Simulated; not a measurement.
# La3Sc3F: a trial structure relaxed, part 3 of 4

Aim: relax a trial structure of La3Sc3F and see where it ends.

DFT PBE, scalar-relativistic, plane waves, PAW. The steps go on from the part before.

### 4 Spin check on a coarse mesh

File input.yaml:

```yaml
crystal:
  lattice:
    - [5.9630878131, 0.0, 0.0]
    - [0.0, 5.9630878131, 0.0]
    - [0.0, 0.0, 5.9630878131]
  atoms:
    - { symbol: La, position: [0.0, 0.5, 0.0] }
    - { symbol: La, position: [0.5, 0.0, 0.0] }
    - { symbol: La, position: [0.0, 0.0, 0.5] }
    - { symbol: Sc, position: [0.0, 0.5, 0.5], spin: 1.0 }
    - { symbol: Sc, position: [0.5, 0.5, 0.0], spin: 1.0 }
    - { symbol: Sc, position: [0.5, 0.0, 0.5], spin: 1.0 }
    - { symbol: F, position: [0.5, 0.5, 0.5] }
basis:
  ecutwfc: 420
kpoints:
  mp_grid: { grid: [4, 4, 4] }
hamiltonian:
  xc: pbe
scf:
  occupations: { method: gaussian, width: 0.1 }
  lower_state_search: "off"
output:
  forces: true
  stress: true
  eigenvalues: true
  populations: true
magnetization:
  spin_polarized: true
```

The run is started by

```bash
dft run input.yaml --threads 1 --pin off --max-ram 2048MiB --backend cpu --events-out ev --progress --plain --runs-dir out
```

Output, shortened:

```text
[...]
SCF converged after 42 iterations
Magnetization: 3.7043 μB (38.3522 up, 34.6478 down)
Absolute magnetization: 3.7053 μB (∫|ρ↑−ρ↓|, with the PAW one-centre terms)
Spin contamination: 0.0144 ħ² per cell (⟨S²⟩ above its minimum at these occupations)
[...]
        0.000000       0.000000       0.505777
  P = ⅓ Tr σ = 0.5058 GPa (5.058 kbar)
--- Band table (eV; the first three rows and the last of 20) ---
[...]
--- Löwdin populations: 7 sites ---
  site symbol       q [e]    m [muB]
     0     La     11.3613     0.6820
     1     La     11.3613     0.6820
     2     La     11.3613     0.6820
     3     Sc     10.3743     0.5306
     4     Sc     10.3743     0.5306
     5     Sc     10.3743     0.5306
     6      F      7.5985     0.0226
  spilling = 0.002668 (of n_electrons = 73.000000)
```

Run time: 76 s. Hardware: 1 thread of Arm Neoverse V1, shared host; peak memory 0.59 GiB.

By site:

| atom | moment in the atom's sphere (μB) | Löwdin electrons |
| --- | --- | --- |
| La1 | 0.26 | 11.36 |
| La2 | 0.26 | 11.36 |
| La3 | 0.26 | 11.36 |
| Sc4 | 0.42 | 10.37 |
| Sc5 | 0.42 | 10.37 |
| Sc6 | 0.42 | 10.37 |
| F7 | 0.03 | 7.60 |

The Löwdin counts miss 0.19 of the 73 electrons, which the atomic orbitals do not span, so they are no charges.

The same cell is solved with trial moments on Sc. The largest site moment that stays is 0.42 μB and the cell's total 3.70 μB. The workflow keeps spin only above 0.25 μB on a site, so spin is kept from here on.

### 5 Final relaxation

The end of the coarse run is made exact in the group found at a tolerance of 0.06 Å and reduced to its primitive cell.

File input.yaml:

```yaml
crystal:
  lattice:
    - [5.9630878131, 0.0, 0.0]
    - [0.0, 5.9630878131, 0.0]
    - [0.0, 0.0, 5.9630878131]
  atoms:
    - { symbol: La, position: [0.0, 0.5, 0.0], spin: 0.28 }
    - { symbol: La, position: [0.5, 0.0, 0.0], spin: 0.28 }
    - { symbol: La, position: [0.0, 0.0, 0.5], spin: 0.28 }
    - { symbol: Sc, position: [0.0, 0.5, 0.5], spin: 0.47 }
    - { symbol: Sc, position: [0.5, 0.5, 0.0], spin: 0.47 }
    - { symbol: Sc, position: [0.5, 0.0, 0.5], spin: 0.47 }
    - { symbol: F, position: [0.5, 0.5, 0.5] }
basis:
  ecutwfc: 420
kpoints:
  mp_grid: { grid: [6, 6, 6] }
hamiltonian:
  xc: pbe
scf:
  occupations: { method: gaussian, width: 0.1 }
output:
  forces: true
  stress: true
  eigenvalues: true
  populations: true
  write_density: true
  write_potential: true
  elf: true
  volumetric_format: npy
magnetization:
  spin_polarized: true
relax:
  adjacent_minimum: "off"
  f_tol: 0.01
  max_steps: 80
  cell: { stress_tol: 0.05 }
```

The run is started by

```bash
dft run input.yaml --threads 1 --pin off --max-ram 2048MiB --backend cpu --events-out ev --progress --plain --runs-dir out
```

Output:

```text
Warning: RAYON_NUM_THREADS=1 ignored (pool sized by the plan → 1); use --threads N
La: projections on atomic orbitals take those of the free atom [Kr 4d10] 4f0 5s2 5p6 5d1 6s2, of charge +0.00 (hamiltonian.pseudopotentials.projection_atoms); the dataset's partial waves leave at most 1.9e-5 of an orbital's norm unspanned inside its sphere
Engine: dft, aarch64-unknown-linux-gnu
Pseudopotentials: kind: paw
Pseudopotential: La, paw, valence charge 11, recommended cutoff 420 eV (normal), La.paw
Pseudopotential: Sc, paw, valence charge 11, recommended cutoff 420 eV (normal), Sc.paw
Pseudopotential: F, paw, valence charge 7, recommended cutoff 420 eV (normal), F.paw
Functional definition: PBE
  parameter kappa = 0.804
  parameter beta = 0.06672455060314922
  exchange = pbe_x(kappa = kappa, mu = beta*pi^2/3)
  correlation = pbe_c(beta = beta)
Crystal: 7 atoms, lattice volume = 212.038 Å³
Basis set: ecut = 420 eV, 4139 PW (Γ), exchange–correlation on 80×80×80 points (8 copies of the dense FFT grid, shifted against one another)
Bands: 46, of which v1, the nominal top of the filled ones, is band 37 counted from 1 (36 counted from 0)
Symmetry: 48 space group operations
Space group: Pm-3m (ITA 221), of the structure as read, at distance tolerance 6.0e-5 Å
Magnetic group: BNS 221.92 (UNI 1594), of the structure as read, at distance tolerance 6.0e-5 Å
k-points: 20 of 216
Non-local potential: La, projectors of the file, l = 0: 3, l = 1: 2, l = 2: 2, l = 3: 3
Non-local potential: Sc, projectors of the file, l = 0: 3, l = 1: 2, l = 2: 3, l = 3: 1
Non-local potential: F, projectors of the file, l = 0: 2, l = 1: 2, l = 2: 1
PAW form: soft (Blöchl's): semilocal exchange-correlation on the pseudo side does not see the compensation charge
PAW one-centre angular grid: La, 590 points (default); XC on 64 Gauss nodes
PAW one-centre angular grid: Sc, 590 points (default); XC on 64 Gauss nodes
PAW one-centre angular grid: F, 110 points (default); XC on 64 Gauss nodes
Initial density: superposition of atomic densities (chi_scale 0.1, normalization cell, long waves kept (reshape's long-wave potential 0.22 eV rms))
Starting moments: Σ|m| = 2.25 μB on 6 of 7 sites
Initial wavefunctions: pseudopotential atomic-orbital guess
Functional: x = pbe(κ = 0.804, μ = 0.2195149727645171), c = pbe(β = 0.06672455060314922)
SCF iter   1: F=—  HF=-26030.271987 eV  |F-HF|=—  |Δ(HF+E_count)|=         —  Δρ=1.79e-1 (↑1.79e-1 ↓1.70e-1)  dr2=4.73e2  dr2_m=3.98e-1  M=2.997 μB ∫|m|=2.997 μB  β_m=0.30  ethr=3.10e-3  ⟨swp⟩=5.6  Hψ=16563  notcnv=0
Mixer restart at iter 1: flushing history
automatic band count: the SCF goes on with 54 bands, as 46 were too few: the levels above may hold too much charge
preconditioner: auto → Kerker (q_TF=auto, 2.284 Å⁻¹)  [metal: Δε(μ)=0.008 eV  Ē_g=1.665 eV  σ=0.100 eV  W_gap=0.05  n_scr=32 (ndim 8)  ℏωp=12.8 eV  f_vac=0.000  D(μ)=35.15/eV (n_scr^D=618)]
spin=Collinear: Kerker preconditioning applied to the charge; magnetization (m = ρ↑ − ρ↓) channel mixes plain (no charge-response kernel on spin).
SCF iter   2: F=—  HF=-25964.678729 eV  |F-HF|=—  |Δ(HF+E_count)|=    6.56e1  Δρ=3.95e-2 (↑3.95e-2 ↓3.11e-2)  dr2=1.24e1  dr2_m=1.77e-1  M=1.553 μB ∫|m|=1.566 μB  β_m=0.29  ethr=3.10e-3  ⟨swp⟩=13.8  Hψ=22440  notcnv=1  defer=22
SCF iter   3: F=—  HF=-25963.675722 eV  |F-HF|=—  |Δ(HF+E_count)|=    1.00e0  Δρ=2.48e-2 (↑2.48e-2 ↓1.83e-2)  dr2=9.92e0  dr2_m=9.13e-2  M=1.506 μB ∫|m|=1.522 μB  β_m=0.54  ethr=3.10e-3  ⟨swp⟩=3.5  Hψ=3949  notcnv=0  defer=329
SCF iter   4: F=—  HF=-25961.516029 eV  |F-HF|=—  |Δ(HF+E_count)|=    2.16e0  Δρ=1.79e-2 (↑1.79e-2 ↓1.47e-2)  dr2=2.72e0  dr2_m=2.00e-2  M=1.488 μB ∫|m|=1.525 μB  β_m=0.44  ethr=3.10e-3  ⟨swp⟩=10.3  Hψ=9224  notcnv=0  defer=354
SCF iter   5: F=—  HF=-25961.087837 eV  |F-HF|=—  |Δ(HF+E_count)|=   4.28e-1  Δρ=1.05e-2 (↑1.05e-2 ↓6.89e-3)  dr2=1.12e0  dr2_m=1.28e-2  M=1.487 μB ∫|m|=1.526 μB  β_m=0.72  ethr=3.10e-3  ⟨swp⟩=6.6  Hψ=5109  notcnv=0  defer=283
SCF iter   6: F=—  HF=-25961.073016 eV  |F-HF|=—  |Δ(HF+E_count)|=   1.48e-2  Δρ=1.02e-2 (↑1.02e-2 ↓9.73e-3)  dr2=6.69e-1  dr2_m=2.64e-3  M=1.678 μB ∫|m|=1.707 μB  β_m=0.75  ethr=1.53e-3  ⟨swp⟩=7.3  Hψ=5758  notcnv=0  defer=330
SCF iter   7: F=—  HF=-25960.934462 eV  |F-HF|=—  |Δ(HF+E_count)|=         —  Δρ=2.58e-3 (↑2.58e-3 ↓2.30e-3)  dr2=5.03e-2  dr2_m=1.35e-3  M=1.818 μB ∫|m|=1.841 μB  β_m=0.75  ethr=9.16e-4  ⟨swp⟩=4.8  Hψ=4178  notcnv=0  defer=333
Mixer restart at iter 7: flushing history
SCF iter   8: F=—  HF=-25960.928719 eV  |F-HF|=—  |Δ(HF+E_count)|=   5.74e-3  Δρ=2.54e-3 (↑2.33e-3 ↓2.54e-3)  dr2=3.15e-2  dr2_m=3.80e-4  M=1.891 μB ∫|m|=1.909 μB  β_m=0.64  ethr=6.88e-5  ⟨swp⟩=4.3  Hψ=3921  notcnv=0  defer=329
SCF iter   9: F=—  HF=-25960.925141 eV  |F-HF|=—  |Δ(HF+E_count)|=   3.58e-3  Δρ=6.32e-4 (↑4.63e-4 ↓6.32e-4)  dr2=2.18e-3  dr2_m=2.35e-4  M=1.912 μB ∫|m|=1.929 μB  β_m=0.72  ethr=4.32e-5  ⟨swp⟩=2.3  Hψ=3288  notcnv=0  defer=323
SCF iter  10: F=—  HF=-25960.925613 eV  |F-HF|=—  |Δ(HF+E_count)|=   4.72e-4  Δρ=3.22e-4 (↑3.22e-4 ↓2.98e-4)  dr2=5.39e-4  dr2_m=8.46e-5  M=1.956 μB ∫|m|=1.969 μB  β_m=0.80  ethr=2.99e-6  ⟨swp⟩=2.0  Hψ=3461  notcnv=0  defer=323
SCF iter  11: F=—  HF=-25960.925818 eV  |F-HF|=—  |Δ(HF+E_count)|=   2.05e-4  Δρ=1.20e-4 (↑9.27e-5 ↓1.20e-4)  dr2=6.35e-5  dr2_m=1.37e-5  M=1.996 μB ∫|m|=2.007 μB  β_m=0.82  ethr=7.39e-7  ⟨swp⟩=2.1  Hψ=3240  notcnv=0  defer=323
SCF iter  12: F=—  HF=-25960.925824 eV  |F-HF|=—  |Δ(HF+E_count)|=   6.00e-6  Δρ=3.93e-5 (↑3.93e-5 ↓3.36e-5)  dr2=7.55e-6  dr2_m=2.01e-6  M=2.017 μB ∫|m|=2.027 μB  β_m=0.91  ethr=8.69e-8  ⟨swp⟩=2.7  Hψ=3651  notcnv=0  defer=323
SCF iter  13: F=—  HF=-25960.925830 eV  |F-HF|=—  |Δ(HF+E_count)|=   6.02e-6  Δρ=1.20e-5 (↑9.33e-6 ↓1.20e-5)  dr2=1.12e-6  dr2_m=9.30e-8  M=2.028 μB ∫|m|=2.036 μB  β_m=0.96  ethr=1.03e-8  ⟨swp⟩=2.4  Hψ=3421  notcnv=0  defer=323
SCF iter  14: F=—  HF=-25960.925831 eV  |F-HF|=—  |Δ(HF+E_count)|=   6.00e-7  Δρ=5.66e-6 (↑5.66e-6 ↓4.96e-6)  dr2=3.87e-7  dr2_m=2.63e-8  M=2.030 μB ∫|m|=2.038 μB  β_m=0.98  ethr=1.53e-9  ⟨swp⟩=2.5  Hψ=3762  notcnv=0  defer=323
SCF iter  15: F=—  HF=-25960.925831 eV  |F-HF|=—  |Δ(HF+E_count)|=   1.84e-7  Δρ=2.09e-6 (↑1.43e-6 ↓2.09e-6)  dr2=5.49e-8  dr2_m=2.55e-9  M=2.031 μB ∫|m|=2.039 μB  β_m=0.99  ethr=5.30e-10  ⟨swp⟩=2.1  Hψ=2728  notcnv=0  defer=323
SCF iter  16: F=—  HF=-25960.925831 eV  |F-HF|=—  |Δ(HF+E_count)|=   3.33e-8  Δρ=7.89e-7 (↑5.97e-7 ↓7.89e-7)  dr2=1.70e-9  dr2_m=7.59e-10  M=2.031 μB ∫|m|=2.039 μB  β_m=0.99  ethr=7.52e-11  ⟨swp⟩=30.4  Hψ=22685  notcnv=0
SCF iter  17: F=-25960.925831 eV  HF=-25960.925831 eV  |F-HF|=1.14e-9  |Δ(HF+E_count)|=   1.11e-8  Δρ=3.87e-7 (↑2.72e-7 ↓3.87e-7)  dr2=2.26e-10  dr2_m=2.00e-10  M=2.032 μB ∫|m|=2.039 μB  ethr=2.33e-12  ⟨swp⟩=7.4  Hψ=10066  notcnv=0
SCF 1 converged in 17 iterations: F = -25960.925831 eV  dr2 = 2.26e-10
relax step   1: F+E_penalty+E_count = -25960.92583099 eV  Δ(F+E_penalty+E_count) = +0.000e0 eV  max|allowed force component| = 3.100e-28 eV/Å  Δτ_max = 0.0000 Å  P = +0.203 GPa  Ω = 212.038 Å³  (17 SCF iters, dr2 threshold 1.00e-7 eV, accepted)
[... 23 lines left out ...]
relax step   2: F+E_penalty+E_count = -25960.92624263 eV  Δ(F+E_penalty+E_count) = -4.116e-4 eV  max|allowed force component| = 1.046e-29 eV/Å  Δτ_max = 0.0000 Å  P = +0.016 GPa  Ω = 213.626 Å³  energy of the carried Pulay correction = -6.719e-4 eV  (11 SCF iters, dr2 threshold 1.03e-7 eV, accepted)
[... 12 lines left out ...]
relax step   3: F+E_penalty+E_count = -25960.92685722 eV  Δ(F+E_penalty+E_count) = -6.146e-4 eV  max|allowed force component| = 1.208e-29 eV/Å  Δτ_max = 0.0000 Å  P = +0.022 GPa  Ω = 213.626 Å³  stress off target by 2.17e-2 GPa  SCF on the basis re-selected at this cell (its energy is not comparable with the rows above)  (6 SCF iters)
basis re-selected at this cell: Δ(F+E_penalty+E_count) = -6.146e-4 eV, ΔP = +0.006 GPa vs the last step (what re-selecting the basis moved, of the pressure what is left beyond the Pulay correction that the steps carried, after the strain that the cell walked since its last selection, with what the two solves' SCF thresholds leave and, on support functions, any second-order correction that the steps lacked; it is no measure of the basis error at this ecutwfc). This SCF's stress stands 2.17e-2 GPa from its target on what of the cell is left free (relax.cell.stress_tol is 5.00e-2 GPa) and its largest allowed force component is 1.21e-29 eV/Å (relax.f_tol is 1.00e-2 eV/Å): within both
SCF converged after 6 iterations
Magnetization: 2.0111 μB (37.5056 up, 35.4944 down)
Absolute magnetization: 2.0248 μB (∫|ρ↑−ρ↓|, with the PAW one-centre terms)
Spin contamination: 0.0338 ħ² per cell (⟨S²⟩ above its minimum at these occupations)
Per-site moments (μB) at R_I (Å): [(0.1333937445541167, 1.2329488262067732), (0.13339374455411626, 1.2329488262067732), (0.1333937445541164, 1.2329488262067732), (0.2886707764971524, 1.2329488262067732), (0.288670776497153, 1.2329488262067732), (0.288670776497152, 1.2329488262067732), (0.018768271309007097, 1.2329488262067732)]
Free energy (F): -25960.926857 eV
Harris-Foulkes:  -25960.926857 eV  (|F-HF|=2.91e-11)
Internal energy: -25960.868312 eV  (E = F + TS)
E sigma→0 (E₀):  -25960.897585 eV
Entropy (-TS):   -0.058545 eV (-8.364 meV/atom)
Fermi energy:    8.677427 eV
--- Per-component energies (eV) ---
  E_band       = -744.596069
  E_kinetic    = 1573.106950
  E_local      = -4821.610938  (includes V_loc(G=0)·N_el)
  E_nonlocal   = 613.164791
  E_hartree    = 1713.482297
  E_xc         = -809.980405
  E_vxc        = -931.406622  (∫ρ·V_xc dr)
  E_paw        = -19315.476878  (= ΣΔE_a)
  E_vpaw       = -604.817320  (= ΣTr[D̂ρ^β])
  E_aug_tail   = 0.002054  (compensation charges beyond the density's cutoff)
  E_ewald      = -4913.556182
  E_smearing   = -0.058545  (= −TS)
  E_closure    = -0.000000  (closes the sum)
  Σ components = -25960.926857   (vs F -25960.926857, Δ=0.00e0)
--- Forces (eV/Å), atoms counted from 1 ---
  atom   1  La    -0.00000000    -0.00000000     0.00000000
  atom   2  La     0.00000000     0.00000000     0.00000000
  atom   3  La    -0.00000000    -0.00000000    -0.00000000
  atom   4  Sc    -0.00000000    -0.00000000     0.00000000
  atom   5  Sc     0.00000000    -0.00000000     0.00000000
  atom   6  Sc    -0.00000000    -0.00000000     0.00000000
  atom   7  F      0.00000000     0.00000000     0.00000000
  max |Σ_I F_I| component: 1.31e-29 eV/Å
--- Stress (GPa, compression-positive) ---
        0.021738       0.000000      -0.000000
        0.000000       0.021738      -0.000000
       -0.000000      -0.000000       0.021738
  P = ⅓ Tr σ = 0.0217 GPa (0.217 kbar)
--- Band table (eV; the first three rows and the last of 40) ---
  k-point 0 ↑: bands = ["-41.0244", "-41.0222", "-41.0222", "-23.8996", "-23.8576", "-23.8576", "-19.7436", "-19.7436", "-19.7436", "-19.7383", "-19.7383", "-19.7383", "-19.6823", "-19.6823", "-19.6823", "-13.7357", "-7.8002", "-7.8002", "-7.8002", "-7.6719", "-7.6719", "-7.6719", "-7.4218", "-7.4218", "-7.4218", "4.4996", "4.4996", "4.4996", "5.5161", "7.0933", "7.0933", "7.0933", "7.1661", "7.1661", "8.0079", "8.2308", "8.3476", "8.3476", "8.4887", "8.4887", "8.4887", "9.9881", "10.3443", "10.3443", "10.3443", "10.4984", "10.5905", "10.5905", "10.5905", "10.6272", "10.6272", "10.6272", "10.6731", "10.6731"]
[... 3 lines left out ...]
--- Relaxed structure (2 steps of the walk, 2 accepted, 1 SCFs on fresh bases) ---
  F+E_penalty+E_count = -25960.92685722 eV   max|allowed force component| = 1.208e-29 eV/Å   (the final SCF, on the basis selected at the relaxed cell)
  cell:  # Å, volume = 213.6256 Å³
    - [5.977933702820717, 3.209883240645393e-35, 1.6049416203226964e-34]
    - [3.209883240645393e-35, 5.977933702820717, 0.0]
    - [-6.419766481290786e-35, 0.0, 5.977933702820717]
  atoms:
    - { symbol: La, position: [5.7674156792088376e-36, 0.5, -1.3072808872873363e-35] }
    - { symbol: La, position: [0.5, -1.9224718930696123e-36, 1.922471893069612e-35] }
    - { symbol: La, position: [7.036247128634781e-35, -3.42199996966391e-35, 0.5] }
    - { symbol: Sc, position: [-1.3418853813625894e-34, 0.5, 0.5] }
    - { symbol: Sc, position: [0.5, 0.5, 8.458876329506291e-36] }
    - { symbol: Sc, position: [0.5, 5.728966241347443e-35, 0.5] }
    - { symbol: F, position: [0.5, 0.5, 0.5] }
--- Löwdin populations: 7 sites ---
  site symbol       q [e]    m [muB]
     0     La     11.3625     0.3047
     1     La     11.3625     0.3047
     2     La     11.3625     0.3047
     3     Sc     10.3751     0.3550
     4     Sc     10.3751     0.3550
     5     Sc     10.3751     0.3550
     6      F      7.5976     0.0168
  spilling = 0.002599 (of n_electrons = 73.000000)
```

Wall time 3.6 min (1 thread of Arm Neoverse V1, shared host); peak memory 0.73 GiB.

Step by step:

```
step  E - E(step 1) (eV/cell)  largest force component (eV/Å)  pressure (GPa)  volume (Å³)
   1                   0.0000                          0.0000            0.20       212.04
   2                  -0.0004                          0.0000            0.02       213.63
   3                  -0.0010                          0.0000            0.02       213.63
```

Step 1 is the start. Step 3 repeats the geometry before it on a plane-wave basis chosen anew for that cell, so its energy need not be comparable with the rows above.

|  | before | after | change |
| --- | --- | --- | --- |
| a (Å) | 5.963 | 5.978 | +0.2 % |
| b (Å) | 5.963 | 5.978 | +0.2 % |
| c (Å) | 5.963 | 5.978 | +0.2 % |
| volume (Å³/atom) | 30.29 | 30.52 | +0.7 % |
| shortest distance (Å) | 2.982 | 2.989 | +0.2 % |
| space group (0.01 Å) | Pm-3m | Pm-3m | same |

The run keeps the 48 symmetry operations of the start, so it could not have lowered the symmetry.

Per atom:

| atom | moment in the atom's sphere (μB) | Löwdin electrons |
| --- | --- | --- |
| La1 | 0.13 | 11.36 |
| La2 | 0.13 | 11.36 |
| La3 | 0.13 | 11.36 |
| Sc4 | 0.29 | 10.38 |
| Sc5 | 0.29 | 10.38 |
| Sc6 | 0.29 | 10.38 |
| F7 | 0.02 | 7.60 |

The Löwdin counts miss 0.19 of the 73 electrons, which the atomic orbitals do not span, so they are no charges.

Density in a lattice plane of the grid's cell (edges 5.98 and 5.98 Å, at 0.500 of the third edge), which holds La and Sc and F.

Ten even steps from ' ' (0.05 e/Å³) to '@' (13.96 e/Å³):
```
  ....              ::======::              ....
....                  ..::..                  ..
                                                
                                                
                                                
                                                
                                                
::..                  ......                  ..
====::              ..==**==..              ::==
++==--..            ::##@@##::            ..--==
====::              ..==**==..              ::==
::..                  ......                  ..
                                                
                                                
                                                
                                                
                                                
....                  ..::..                  ..
  ....              ::======::              ....
    ....          ..--==++==--..          ....  
```
Columns run along the first of these edges and rows up along the second, over one cell in 24 and 20 even steps from the bottom left corner. Atoms in the plane (fractional): La at (0.00, 1.00), Sc at (1.00, 0.50), Sc at (0.50, 0.00), F at (0.50, 0.50).

ELF in the same plane.

Ten even steps from ' ' (0.00) to '@' (0.81):
```
::==%%@@%%++::..::**%%**==**%%**::..::++%%@@%%==
@@@@@@@@**--::....--##@@@@@@##--....::--**@@@@@@
@@@@%%**--::::::....::==++==::....::::::--**%%@@
**++==--::::::::..              ..::::::::--==++
::::::::::::::::..              ..::::::::::::::
........::::::..  ....::--::....  ..::::::......
====::..  ....  ..::++######++::..  ....  ..::==
%%%%##--      ..--**%%@@@@@@%%**--..      --##%%
==**%%##..    ..++%%@@@@%%@@@@%%++..    ..##%%**
  --%%%%::    ::**@@@@##++##@@@@**::    ::%%%%--
==**%%##..    ..++%%@@@@%%@@@@%%++..    ..##%%**
%%%%##--      ..--**%%@@@@@@%%**--..      --##%%
====::..  ....  ..::++######++::..  ....  ..::==
........::::::..  ....::--::....  ..::::::......
::::::::::::::::..              ..::::::::::::::
**++==--::::::::..              ..::::::::--==++
@@@@%%**--::::::....::==++==::....::::::--**%%@@
@@@@@@@@**--::....--##@@@@@@##--....::--**@@@@@@
::==%%@@%%++::..::**%%**==**%%**::..::++%%@@%%==
  ..**@@@@++::..::####--  --####::..::++@@@@**..
```
Columns run along the first of these edges and rows up along the second, over one cell in 24 and 20 even steps from the bottom left corner. Atoms in the plane (fractional): La at (0.00, 1.00), Sc at (1.00, 0.50), Sc at (0.50, 0.00), F at (0.50, 0.50).

Both are smooth fields of the valence electrons: close to the nuclei they are not physical.

Spin density (up less down) in a lattice plane of the grid's cell (edges 5.98 and 5.98 Å, at 0.500 of the third edge), which holds La and Sc and F.

Values in e/Å³, 12 rows by 12 columns:
```
0.01 0.00 0.02 0.02 0.03 0.04 0.03 0.04 0.03 0.02 0.02 0.00
0.04 0.02 0.01 0.01 0.01 0.00 0.00 0.00 0.01 0.01 0.01 0.02
0.04 0.02 0.01 0.00 0.00 0.00 0.00 0.00 0.00 0.00 0.01 0.02
0.06 0.03 0.01 0.00 0.00 0.00 0.00 0.00 0.00 0.00 0.01 0.03
0.15 0.04 0.00 0.00 0.00 0.00 0.01 0.00 0.00 0.00 0.00 0.04
0.18 0.03 0.00 0.00 0.00 0.01 0.05 0.01 0.00 0.00 0.00 0.03
0.15 0.04 0.00 0.00 0.00 0.00 0.01 0.00 0.00 0.00 0.00 0.04
0.06 0.03 0.01 0.00 0.00 0.00 0.00 0.00 0.00 0.00 0.01 0.03
0.04 0.02 0.01 0.00 0.00 0.00 0.00 0.00 0.00 0.00 0.01 0.02
0.04 0.02 0.01 0.01 0.01 0.00 0.00 0.00 0.01 0.01 0.01 0.02
0.01 0.00 0.02 0.02 0.03 0.04 0.03 0.04 0.03 0.02 0.02 0.00
0.02 0.01 0.04 0.04 0.06 0.15 0.18 0.15 0.06 0.04 0.04 0.01
```
Columns run along the first of these edges and rows up along the second, over one cell in 12 and 12 even steps from the bottom left corner. Atoms in the plane (fractional): La at (0.00, 1.00), Sc at (1.00, 0.50), Sc at (0.50, 0.00), F at (0.50, 0.50).

The highest ELF values outside the cores: 0.81 in the shell around F, 0.6 Å from F; 0.58 between the atoms, 2.4 Å from Sc.

[end of part 3 of 4]
